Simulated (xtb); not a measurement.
# GFN2-xTB run of CBr2ClF (dibromochlorofluoromethane)

What is the electronic atomisation energy of CBr2ClF (dibromochlorofluoromethane) at GFN2-xTB? 

The calculation is run with xtb 6.7.1.

6 further runs of the same task are left out: 6 set aside as unsound or not needed.

**The experiment to reproduce.**

Active Thermochemical Tables quotes, for the gas at 298.15 K: atomisation enthalpy 1328.65 kJ/mol.

The runs below are set against these values where they give the same quantity.

**1. The system as given**

CBr2ClF: 5 atoms, total charge 0, spin state singlet. As SMILES, `FC(Cl)(Br)Br`. The shape is that of a PBE0-D4/def2-TZVP optimisation.

Bond lengths: F1–C2 1.331 Å, C2–Cl3 1.752 Å, C2–Br4 1.936 Å, C2–Br5 1.936 Å. Angles: F1–C2–Cl3 108.8°, F1–C2–Br4 108.2°, F1–C2–Br5 108.2°, Cl3–C2–Br4 110.5°, Cl3–C2–Br5 110.5°, Br4–C2–Br5 110.3°.

**2. Energy and forces at GFN2-xTB**

The input, coord:

```
$coord
      2.304332036369     -1.339059931910      0.503800984825  f
      0.141162541510     -0.127556513412      0.078801579397  c
     -1.782767625972     -0.400810911033      2.760133977628  cl
     -1.477576856845     -1.657289811297     -2.824195693253  br
      0.909336211170      3.385444352267     -0.596964482769  br
$end
```

The run is started by

```
$ xtb coord --grad -c 0 > out.txt
```

Log:

```text
* xtb version 6.7.1
[...]
          :  # basis functions                  38          :
[...]
          :  # electrons                        32          :
[...]
          :  Hamiltonian                  GFN2-xTB          :
[...]
          :  net charge                          0          :
          :  unpaired electrons                  0          :
[...]
   *** convergence criteria satisfied after 14 iterations ***
[...]
         ::                     SUMMARY                     ::
         :::::::::::::::::::::::::::::::::::::::::::::::::::::
         :: total energy             -19.559107290081 Eh    ::
         :: gradient norm              0.012690524387 Eh/a0 ::
         :: HOMO-LUMO gap              4.015376674648 eV    ::
         ::.................................................::
         :: SCC energy               -19.585692210215 Eh    ::
         :: -> isotropic ES            0.020936650822 Eh    ::
         :: -> anisotropic ES          0.004413414169 Eh    ::
         :: -> anisotropic XC         -0.011764763101 Eh    ::
         :: -> dispersion             -0.005054827575 Eh    ::
         :: repulsion energy           0.026584920134 Eh    ::
         :: add. restraining           0.000000000000 Eh    ::
         :: total charge               0.000000000000 e     ::
         :::::::::::::::::::::::::::::::::::::::::::::::::::::
[...]
        16        2.0000           -0.4624989             -12.5852 (HOMO)
        17                         -0.3149365              -8.5699 (LUMO)
[...]
          | TOTAL ENERGY              -19.559107290081 Eh   |
          | GRADIENT NORM               0.012690524387 Eh/α |
          | HOMO-LUMO GAP               4.015376674648 eV   |
           -------------------------------------------------
[...]
```

Standard error:

```text
normal termination of xtb
```

Wall time 0.042 s (1 thread of Intel Xeon Platinum 8259CL at 2.50GHz (Skylake/Cascade Lake), shared host).

**3. The Br atom: a single-point energy at GFN2-xTB**

The input, struc.xyz:

```xyz
1

Br     0.00000     0.00000     0.00000
```

The run is started by

```
$ xtb --sp --uhf 1 --gfn2 --parallel 1 -- struc.xyz > struc.out
```

Log:

```text
* xtb version 6.7.1
[...]
          :  # basis functions                  10          :
[...]
          :  # electrons                         7          :
[...]
          :  Hamiltonian                  GFN2-xTB          :
[...]
          :  net charge                          0          :
          :  unpaired electrons                  1          :
[...]
   *** convergence criteria satisfied after 3 iterations ***
[...]
         ::                     SUMMARY                     ::
         :::::::::::::::::::::::::::::::::::::::::::::::::::::
         :: total energy              -4.048339371234 Eh    ::
         :: gradient norm              0.000000000000 Eh/a0 ::
         :: HOMO-LUMO gap             12.636804000000 eV    ::
         ::.................................................::
         :: SCC energy                -4.048339371234 Eh    ::
         :: -> isotropic ES            0.000000000000 Eh    ::
         :: -> anisotropic ES          0.000000000000 Eh    ::
         :: -> anisotropic XC          0.000000000000 Eh    ::
         :: -> dispersion              0.000000000000 Eh    ::
         :: repulsion energy           0.000000000000 Eh    ::
         :: add. restraining           0.000000000000 Eh    ::
         :: total charge               0.000000000000 e     ::
         :::::::::::::::::::::::::::::::::::::::::::::::::::::
[...]
         4        1.6667           -0.4626308             -12.5888 (HOMO)
         5                          0.0017632               0.0480 (LUMO)
[...]
          | TOTAL ENERGY               -4.048339371234 Eh   |
          | GRADIENT NORM               0.000000000000 Eh/α |
          | HOMO-LUMO GAP              12.636804000000 eV   |
           -------------------------------------------------
[...]
```

Standard error:

```text
normal termination of xtb
```

Run time: 0.034 s. Hardware: 1 thread of Intel Xeon Platinum 8259CL at 2.50GHz (Skylake/Cascade Lake), shared host.

**4. The C atom: the energy at GFN2-xTB**

The input, detailed.inp:

```
$chrg 0
$spin 2
$end
```

The input, start.xyz:

```xyz
1
start
C      0.00000000     0.00000000     0.00000000
```

The run is started by

```
$ xtb start.xyz --input detailed.inp --scc --json -P 1 > run.log
```

Log:

```text
* xtb version 6.7.1
[...]
          :  # basis functions                   4          :
[...]
          :  # electrons                         4          :
[...]
          :  Hamiltonian                  GFN2-xTB          :
[...]
          :  net charge                          0          :
          :  unpaired electrons                  2          :
[...]
   *** convergence criteria satisfied after 45 iterations ***
[...]
         ::                     SUMMARY                     ::
         :::::::::::::::::::::::::::::::::::::::::::::::::::::
         :: total energy              -1.793296371365 Eh    ::
         :: gradient norm              0.000000000000 Eh/a0 ::
         :: HOMO-LUMO gap              0.000000000000 eV    ::
         ::.................................................::
         :: SCC energy                -1.793296371365 Eh    ::
         :: -> isotropic ES           -0.025000000000 Eh    ::
         :: -> anisotropic ES          0.000000000000 Eh    ::
         :: -> anisotropic XC          0.000000000000 Eh    ::
         :: -> dispersion              0.000000000000 Eh    ::
         :: repulsion energy           0.000000000000 Eh    ::
         :: add. restraining           0.000000000000 Eh    ::
         :: total charge               0.000000000000 e     ::
         :::::::::::::::::::::::::::::::::::::::::::::::::::::
[...]
         3        0.6667           -0.4732266             -12.8772 (HOMO)
         4        0.6667           -0.4732266             -12.8772 (LUMO)
[...]
          | TOTAL ENERGY               -1.793296371365 Eh   |
          | GRADIENT NORM               0.000000000000 Eh/α |
          | HOMO-LUMO GAP               0.000000000000 eV   |
           -------------------------------------------------
[...]
```

Standard error:

```text
normal termination of xtb
```

It took 0.034 s on 1 thread of Intel Xeon Platinum 8259CL at 2.50GHz (Skylake/Cascade Lake), shared host.

**5. The Cl atom: a single-point energy at GFN2-xTB**

The input, input.inp:

```
$chrg 0
$spin 1
$end
```

The input, start.xyz:

```xyz
1
Cl
Cl     0.00000     0.00000     0.00000
```

Run the same way, it converges to -4.48253 Eh (log not shown).

**6. The F atom: a single-point energy at GFN2-xTB**

input.inp is that of step 5.

The input, start.xyz:

```xyz
1
start
F      0.00000000     0.00000000     0.00000000
```

The run is started by

```
$ xtb --json --gfn2 --scc --input input.inp -- start.xyz | tee out.txt
```

Log:

```text
* xtb version 6.7.1
[...]
          :  # basis functions                   4          :
[...]
          :  # electrons                         7          :
[...]
          :  Hamiltonian                  GFN2-xTB          :
[...]
          :  net charge                          0          :
          :  unpaired electrons                  1          :
[...]
   *** convergence criteria satisfied after 3 iterations ***
[...]
         ::                     SUMMARY                     ::
         :::::::::::::::::::::::::::::::::::::::::::::::::::::
         :: total energy              -4.619339964238 Eh    ::
         :: gradient norm              0.000000000000 Eh/a0 ::
         :: HOMO-LUMO gap              0.000000000000 eV    ::
         ::.................................................::
         :: SCC energy                -4.619339964238 Eh    ::
         :: -> isotropic ES            0.000000000000 Eh    ::
         :: -> anisotropic ES          0.000000000000 Eh    ::
         :: -> anisotropic XC          0.000000000000 Eh    ::
         :: -> dispersion              0.000000000000 Eh    ::
         :: repulsion energy           0.000000000000 Eh    ::
         :: add. restraining           0.000000000000 Eh    ::
         :: total charge               0.000000000000 e     ::
         :::::::::::::::::::::::::::::::::::::::::::::::::::::
[...]
         4        1.6667           -0.5786763             -15.7466 (HOMO)
      -------------------------------------------------------------
[...]
          | TOTAL ENERGY               -4.619339964238 Eh   |
          | GRADIENT NORM               0.000000000000 Eh/α |
          | HOMO-LUMO GAP              15.746583000000 eV   |
           -------------------------------------------------
[...]
```

Standard error:

```text
normal termination of xtb
```

Run time: 0.034 s. Hardware: 1 thread of Intel Xeon Platinum 8259CL at 2.50GHz (Skylake/Cascade Lake), shared host.

**7. Results**

Level: GFN2-xTB.

| quantity | value |
| --- | --- |
| molecule: total energy | -19.55911 Eh |
| molecule: dipole moment | 2.29 D |
| molecule: HOMO energy | -12.59 eV |
| molecule: LUMO energy | -8.57 eV |
| molecule: HOMO–LUMO gap | 4.02 eV |
| molecule: dispersion energy | -13.27 kJ/mol |
| molecule: largest force on an atom | 0.531 eV/Å |
| molecule: mean polarisability (D4 model) | 69.4 bohr³ |
| Br atom: total energy | -4.04834 Eh |
| Br atom: dipole moment | 0.00 D |
| Br atom: HOMO energy (partly filled) | -12.59 eV |
| Br atom: LUMO energy | 0.05 eV |
| Br atom: mean polarisability (D4 model) | 20.8 bohr³ |
| C atom: total energy | -1.79330 Eh |
| C atom: dipole moment | 0.00 D |
| C atom: HOMO energy (partly filled) | -12.88 eV |
| C atom: LUMO energy | -12.88 eV |
| C atom: mean polarisability (D4 model) | 12.3 bohr³ |
| Cl atom: total energy | -4.48253 Eh |
| Cl atom: dipole moment | 0.00 D |
| Cl atom: HOMO energy (partly filled) | -12.67 eV |
| Cl atom: LUMO energy | -0.24 eV |
| Cl atom: mean polarisability (D4 model) | 14.7 bohr³ |
| F atom: total energy | -4.61934 Eh |
| F atom: dipole moment | 0.00 D |
| F atom: HOMO energy (partly filled) | -15.75 eV |
| electronic atomisation energy | 15.436 eV |

In words: The method runs without spin polarisation, so open shells lack the exchange term that lowers high spin: such energies come out too high. The largest force (molecule) is 0.53 eV/Å: the shape isn't a stationary point for this species at this level. Taking the molecule apart into free atoms costs 15.44 eV (356 kcal/mol), before zero-point energy and without spin-orbit coupling. With the thermal term of GFN2-xTB and the atoms' spin-orbit lowering this is an atomisation enthalpy of 1445 kJ/mol at 298 K; the measured one is 1329 kJ/mol (Active Thermochemical Tables), an error of +116 kJ/mol. Tight-binding and semi-empirical models aren't fitted to free atoms, so this value can be far from the true one. Mulliken charges (molecule) run from -0.16 on F1 to +0.34 on C2.
